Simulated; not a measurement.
# C2H5BGaN: one molecule under many settings

How do the results and run time of C2H5BGaN respond when the settings are drawn wide?

Program: an electronic-structure code, Gaussian basis. Level of theory: the settings change from run to run. These are calculated values, not measurements.

## (1) The molecule

The geometry comes from an earlier relaxation with PBE0-D4 in a triple-zeta def2 set; it is a stationary point, not always the lowest conformer.

10 atoms, charge 0, spin multiplicity 1.

Atoms are counted from 1 here; the program's logs count them from 0.

Bond lengths: C1–N2 1.445 Å, C1–H6 1.096 Å, C1–H7 1.093 Å, C1–H8 1.092 Å, N2–C3 1.220 Å, C3–B4 1.437 Å, C3–Ga5 2.409 Å, B4–Ga5 1.934 Å, B4–H9 1.184 Å, Ga5–H10 1.558 Å. Angles: N2–C1–H6 112.3°, N2–C1–H7 108.8°, N2–C1–H8 109.1°, H6–C1–H7 109.4°, H6–C1–H8 109.8°, H7–C1–H8 107.3°, C1–N2–C3 125.1°, N2–C3–B4 174.5°, N2–C3–Ga5 121.7°, B4–C3–Ga5 53.4°, C3–B4–Ga5 90.0°, C3–B4–H9 132.6°, Ga5–B4–H9 137.4°, C3–Ga5–B4 36.6°, C3–Ga5–H10 130.0°, B4–Ga5–H10 166.6°.

## (2) B97M-V/6-31G

Contents of in.yaml:

```yaml
crystal:
  periodic: [false, false, false]
  atoms:
    - {symbol: C, position_ang: [-1.730813, -0.283811, 0.448859]}
    - {symbol: N, position_ang: [-0.765240, 0.722843, 0.070736]}
    - {symbol: C, position_ang: [0.223536, 0.524510, -0.615893]}
    - {symbol: B, position_ang: [1.463364, 0.335063, -1.316713]}
    - {symbol: Ga, position_ang: [2.365916, 0.021299, 0.364392]}
    - {symbol: H, position_ang: [-1.404261, -1.294446, 0.180000]}
    - {symbol: H, position_ang: [-2.679647, -0.065683, -0.046933]}
    - {symbol: H, position_ang: [-1.905585, -0.225740, 1.524794]}
    - {symbol: H, position_ang: [1.747621, 0.366157, -2.465986]}
    - {symbol: H, position_ang: [2.768408, -0.151492, 1.859745]}
basis:
  gaussian: {orbitals: 6-31G}
hamiltonian: {xc: {name: B97M-V}}
output: {forces: true}
```

The run is started by

```sh
$ dft run in.yaml --threads 4 --pin off --events-out ev --progress --plain --max-ram 10444MiB
```

The program printed, cut to the lines that bear on the results:

```text
Functional definition: B97M-V
  name "B97M-V"
  cite "Mardirossian & Head-Gordon, J. Chem. Phys. 142, 074111 (2015) doi:10.1063/1.4907719"
  cite "Becke, J. Chem. Phys. 107, 8554 (1997) doi:10.1063/1.475007"
  cite "Vydrov & Van Voorhis, J. Chem. Phys. 133, 244103 (2010) doi:10.1063/1.3521275"
  # Of w^i u^j: cxij and so on, Table III.
[...]
  gx(w, u) = cx00 + cx01*u + cx02*u^2 + (cx10 + cx11*u)*w
  gss(w, u) = css00 + css02*u^2 + css10*w + (css32*w^3 + css42*w^4)*u^2
  gos(w, u) = cos00 + cos01*u + cos03*u^3 + cos10*w + cos32*w^3*u^2
[...]
      + integral(e_c_pw_mod_opposite_spin*gos(b97_w_opposite, b97_u_opposite)) + vv10(b, c)
922 factors; integrals over basis functions are off by at most 5.3e-4 eV
[...]
mean field -56676.99326024 eV, -2082.8410852680 hartree, gradient 6.1e-5 eV, S^2 0.000000; 0 other end points of the search recorded, 0 dependent functions left out
[...]
reference -56676.99332661 eV, -2082.8410877070 hartree; 30, 30 occupied and 45, 45 virtual orbitals, 922 factors
Total energy: -56676.99332661 eV, -2082.8410877070 hartree
Atom 0 at    -1.730813    -0.283811     0.448859 Å, force    -0.540143    -0.201505     0.293098 eV/Å
Atom 1 at    -0.765240     0.722843     0.070736 Å, force    -0.954358     0.378801     0.672625 eV/Å
Atom 2 at     0.223536     0.524510    -0.615893 Å, force     1.313355    -0.054812    -0.941873 eV/Å
Atom 3 at     1.463364     0.335063    -1.316713 Å, force     0.140105    -0.008654     0.131858 eV/Å
Atom 4 at     2.365916     0.021299     0.364392 Å, force     0.073636    -0.010885    -0.266155 eV/Å
Atom 5 at    -1.404261    -1.294446     0.180000 Å, force    -0.030606    -0.033337     0.015438 eV/Å
Atom 6 at    -2.679647    -0.065683    -0.046933 Å, force     0.032060    -0.040810     0.027077 eV/Å
Atom 7 at    -1.905585    -0.225740     1.524794 Å, force    -0.008893    -0.033725    -0.057707 eV/Å
Atom 8 at     1.747621     0.366157    -2.465986 Å, force     0.002463    -0.003068     0.047759 eV/Å
Atom 9 at     2.768408    -0.151492     1.859745 Å, force    -0.027618     0.007996     0.077882 eV/Å
Dipole moment:     0.018444    -0.329403     0.398809 e Å
```

It took 3.5 s on 4 threads, shared host.

Largest force 1.617 eV/Å, dipole 2.49 D.

## (3) PBE0-DH/ANO-RCC-VTZP

Options: unrestricted orbitals, atoms shaken by 0.15 Å, high accuracy.

Contents of in.yaml:

```yaml
crystal:
  periodic: [false, false, false]
  atoms:
    - {symbol: C, position_ang: [-1.768668, -0.329713, 0.605157]}
    - {symbol: N, position_ang: [-0.943733, 0.881276, -0.024044]}
    - {symbol: C, position_ang: [-0.033196, 0.569122, -0.725528]}
    - {symbol: B, position_ang: [1.385666, 0.625986, -1.173522]}
    - {symbol: Ga, position_ang: [2.227274, 0.092152, 0.306479]}
    - {symbol: H, position_ang: [-1.236954, -1.132929, 0.026871]}
    - {symbol: H, position_ang: [-2.809797, -0.255272, -0.135543]}
    - {symbol: H, position_ang: [-1.900323, -0.386771, 1.601035]}
    - {symbol: H, position_ang: [1.692088, 0.712211, -2.480821]}
    - {symbol: H, position_ang: [2.808550, -0.337085, 1.916485]}
basis:
  gaussian: {orbitals: ANO-RCC-VTZP}
magnetization: {spin_polarized: true, initial_magnetization: 0}
hamiltonian: {xc: {name: PBE0-DH}}
accuracy: high
```

The command is unchanged.

The program printed, cut to the lines that bear on the results:

```text
Functional definition: PBE0-DH
  name "PBE0-DH"
  cite "Brémond & Adamo, J. Chem. Phys. 135, 024106 (2011) doi:10.1063/1.3604569"
  cite "Perdew, Burke & Ernzerhof, Phys. Rev. Lett. 77, 3865 (1996) doi:10.1103/PhysRevLett.77.3865"
[...]
4403 factors; integrals over basis functions are off by at most 4.7e-9 eV
[...]
mean field -57197.01448080 eV, -2101.9515126406 hartree, gradient 4.6e-8 eV, S^2 0.000000; 2 other end points of the search recorded, 0 dependent functions left out
13 core orbitals not correlated: weight in the atoms' cores, before any rotation towards them, 1.000 or more for the frozen orbitals, at most 0.000 for the correlated occupied ones
reference -57197.01448439 eV, -2101.9515127725 hartree; 17, 17 occupied and 203, 203 virtual orbitals, 4403 factors
second order -37.71609686 eV of doubles, -0.00000000 eV of singles
Total energy: -57201.72899650 eV, -2102.1247678968 hartree
Relativity: scalar
```

Wall time 2 min (4 threads, shared host); peak memory 2.3 GiB.

⟨S²⟩ 0.000.

## (4) B97/aug-pcseg-2

Set apart from the defaults: atoms shaken by 0.08 Å, a point charge of 1.00 e beside it, high accuracy.

Contents of in.yaml:

```yaml
crystal:
  periodic: [false, false, false]
  atoms:
    - {symbol: C, position_ang: [-1.694580, -0.055656, 0.346767]}
    - {symbol: N, position_ang: [-0.783934, 0.634774, 0.076197]}
    - {symbol: C, position_ang: [0.266498, 0.592329, -0.741208]}
    - {symbol: B, position_ang: [1.563837, 0.177740, -1.387156]}
    - {symbol: Ga, position_ang: [2.192844, -0.006910, 0.361219]}
    - {symbol: H, position_ang: [-1.419454, -1.398490, 0.094378]}
    - {symbol: H, position_ang: [-2.610920, 0.012377, -0.112017]}
    - {symbol: H, position_ang: [-1.882959, -0.294442, 1.564773]}
    - {symbol: H, position_ang: [1.579059, 0.448471, -2.416191]}
    - {symbol: H, position_ang: [2.897430, -0.106780, 1.850743]}
basis:
  gaussian: {orbitals: aug-pcseg-2, point_charges: [{charge: 1.00, position_ang: [6.709, -0.557, 0.113]}]}
hamiltonian: {xc: {name: B97}}
accuracy: high
```

Launched as before.

The program printed, cut to the lines that bear on the results:

```text
Functional definition: B97
  name "B97"
  cite "Becke, J. Chem. Phys. 107, 8554 (1997) doi:10.1063/1.475007"
[...]
      + integral(e_c_pw_opposite_spin*poly(b97_u_opposite, cos0, cos1, cos2))
5260 factors; integrals over basis functions are off by at most 4.5e-9 eV
[...]
mean field -56692.44848455 eV, -2083.4090542854 hartree, gradient 2.8e-8 eV, S^2 0.000000; 3 other end points of the search recorded, 0 dependent functions left out
reference -56692.44848990 eV, -2083.4090544822 hartree; 30, 30 occupied and 328, 328 virtual orbitals, 5260 factors
Total energy: -56692.44848990 eV, -2083.4090544822 hartree
```

Wall time 4.7 min (4 threads, shared host); peak memory 4.8 GiB.

## (5) B3LYP/STO-3G

Set apart from the defaults: unrestricted orbitals, a grid of angular degree 23, high accuracy.

Contents of in.yaml:

```yaml
crystal:
  periodic: [false, false, false]
  atoms:
    - {symbol: C, position_ang: [-1.730813, -0.283811, 0.448859]}
    - {symbol: N, position_ang: [-0.765240, 0.722843, 0.070736]}
    - {symbol: C, position_ang: [0.223536, 0.524510, -0.615893]}
    - {symbol: B, position_ang: [1.463364, 0.335063, -1.316713]}
    - {symbol: Ga, position_ang: [2.365916, 0.021299, 0.364392]}
    - {symbol: H, position_ang: [-1.404261, -1.294446, 0.180000]}
    - {symbol: H, position_ang: [-2.679647, -0.065683, -0.046933]}
    - {symbol: H, position_ang: [-1.905585, -0.225740, 1.524794]}
    - {symbol: H, position_ang: [1.747621, 0.366157, -2.465986]}
    - {symbol: H, position_ang: [2.768408, -0.151492, 1.859745]}
basis:
  gaussian: {orbitals: STO-3G, final_grid: {core_spheres: 8, valence_spheres: 7, degree: 23}}
magnetization: {spin_polarized: true, initial_magnetization: 0}
hamiltonian: {xc: {name: B3LYP}}
accuracy: high
output: {forces: true}
```

The command is unchanged.

The program printed, cut to the lines that bear on the results:

```text
Functional definition: B3LYP
  name "B3LYP"
  cite "Stephens, Devlin, Chabalowski & Frisch, J. Phys. Chem. 98, 11623 (1994) doi:10.1021/j100096a001"
  cite "Becke, Phys. Rev. A 38, 3098 (1988) doi:10.1103/PhysRevA.38.3098"
  cite "Lee, Yang & Parr, Phys. Rev. B 37, 785 (1988) doi:10.1103/PhysRevB.37.785"
  cite "Vosko, Wilk & Nusair, Can. J. Phys. 58, 1200 (1980) doi:10.1139/p80-159"
[...]
785 factors; integrals over basis functions are off by at most 3.7e-9 eV
[...]
mean field -56027.72941466 eV, -2058.9810790299 hartree, gradient 1.8e-8 eV, S^2 0.359375; 6 other end points of the search recorded, 0 dependent functions left out
[...]
reference -56027.72946654 eV, -2058.9810809363 hartree; 30, 30 occupied and 13, 13 virtual orbitals, 785 factors
Total energy: -56027.72946654 eV, -2058.9810809363 hartree
Atom 0 at    -1.730813    -0.283811     0.448859 Å, force    -1.345703    -1.050504     0.588022 eV/Å
Atom 1 at    -0.765240     0.722843     0.070736 Å, force    -1.563712     1.909687     1.216902 eV/Å
Atom 2 at     0.223536     0.524510    -0.615893 Å, force     3.091807    -0.462498    -1.755755 eV/Å
Atom 3 at     1.463364     0.335063    -1.316713 Å, force     2.880006    -0.728327     3.419798 eV/Å
Atom 4 at     2.365916     0.021299     0.364392 Å, force    -1.269287     0.439362    -1.721854 eV/Å
Atom 5 at    -1.404261    -1.294446     0.180000 Å, force     0.085421    -0.458477    -0.061357 eV/Å
Atom 6 at    -2.679647    -0.065683    -0.046933 Å, force    -0.553994     0.052576    -0.296163 eV/Å
Atom 7 at    -1.905585    -0.225740     1.524794 Å, force    -0.100943    -0.054645     0.639341 eV/Å
Atom 8 at     1.747621     0.366157    -2.465986 Å, force    -0.274550     0.007750     0.693333 eV/Å
Atom 9 at     2.768408    -0.151492     1.859745 Å, force    -0.949046     0.345076    -2.722268 eV/Å
Dipole moment:    -0.330750    -0.255190     0.333448 e Å
```

It took 4.7 s on 4 threads, shared host.

Largest force 4.530 eV/Å, dipole 2.57 D, ⟨S²⟩ 0.359. The spin excess of 0.36 shows a contaminated determinant.

## (6) HF/STO-3G

This run has unrestricted orbitals, a point charge of 0.50 e beside it.

in.yaml: that of step 5 with these lines changed.

```diff
@@ -14,6 +14,5 @@
 basis:
-  gaussian: {orbitals: STO-3G, final_grid: {core_spheres: 8, valence_spheres: 7, degree: 23}}
+  gaussian: {orbitals: STO-3G, point_charges: [{charge: 0.50, position_ang: [5.654, -0.212, -0.869]}]}
 magnetization: {spin_polarized: true, initial_magnetization: 0}
-hamiltonian: {xc: {name: B3LYP}}
-accuracy: high
+hamiltonian: {xc: {name: HF}}
 output: {forces: true}
```

The command is unchanged.

The program printed, cut to the lines that bear on the results:

```text
Functional definition: HF
  name "HF"
  cite "Fock, Z. Phys. 61, 126 (1930) doi:10.1007/BF01340294"
  parent pbe
[...]
524 factors; integrals over basis functions are off by at most 1.5e-4 eV
[...]
mean field -55965.53930120 eV, -2056.6956345139 hartree, gradient 4.3e-10 eV, S^2 1.742592; 8 other end points of the search recorded, 0 dependent functions left out
[...]
reference -55965.53930120 eV, -2056.6956345139 hartree; 30, 30 occupied and 13, 13 virtual orbitals, 524 factors
Total energy: -55965.53930120 eV, -2056.6956345139 hartree
Atom 0 at    -1.730813    -0.283811     0.448859 Å, force    -1.648873    -1.239007     0.712586 eV/Å
Atom 1 at    -0.765240     0.722843     0.070736 Å, force    -0.187993     1.236602    -0.108377 eV/Å
Atom 2 at     0.223536     0.524510    -0.615893 Å, force     0.327208     0.200651    -1.055406 eV/Å
Atom 3 at     1.463364     0.335063    -1.316713 Å, force     0.506078     0.058698    -0.474331 eV/Å
Atom 4 at     2.365916     0.021299     0.364392 Å, force     2.101260    -0.499141     0.668099 eV/Å
Atom 5 at    -1.404261    -1.294446     0.180000 Å, force    -0.088287     0.159703     0.095416 eV/Å
Atom 6 at    -2.679647    -0.065683    -0.046933 Å, force     0.028684    -0.053020    -0.052460 eV/Å
Atom 7 at    -1.905585    -0.225740     1.524794 Å, force     0.069595    -0.071926     0.017777 eV/Å
Atom 8 at     1.747621     0.366157    -2.465986 Å, force    -0.312175    -0.013031     1.178585 eV/Å
Atom 9 at     2.768408    -0.151492     1.859745 Å, force    -0.674253     0.207364    -0.995801 eV/Å
Dipole moment:    -0.684696    -0.210945     0.194189 e Å
```

Wall time 6 s (4 threads, shared host).

Largest force 2.261 eV/Å, dipole 3.57 D, ⟨S²⟩ 1.743. The spin excess of 1.74 shows a contaminated determinant.

(Part 1 of 2 ends here.)
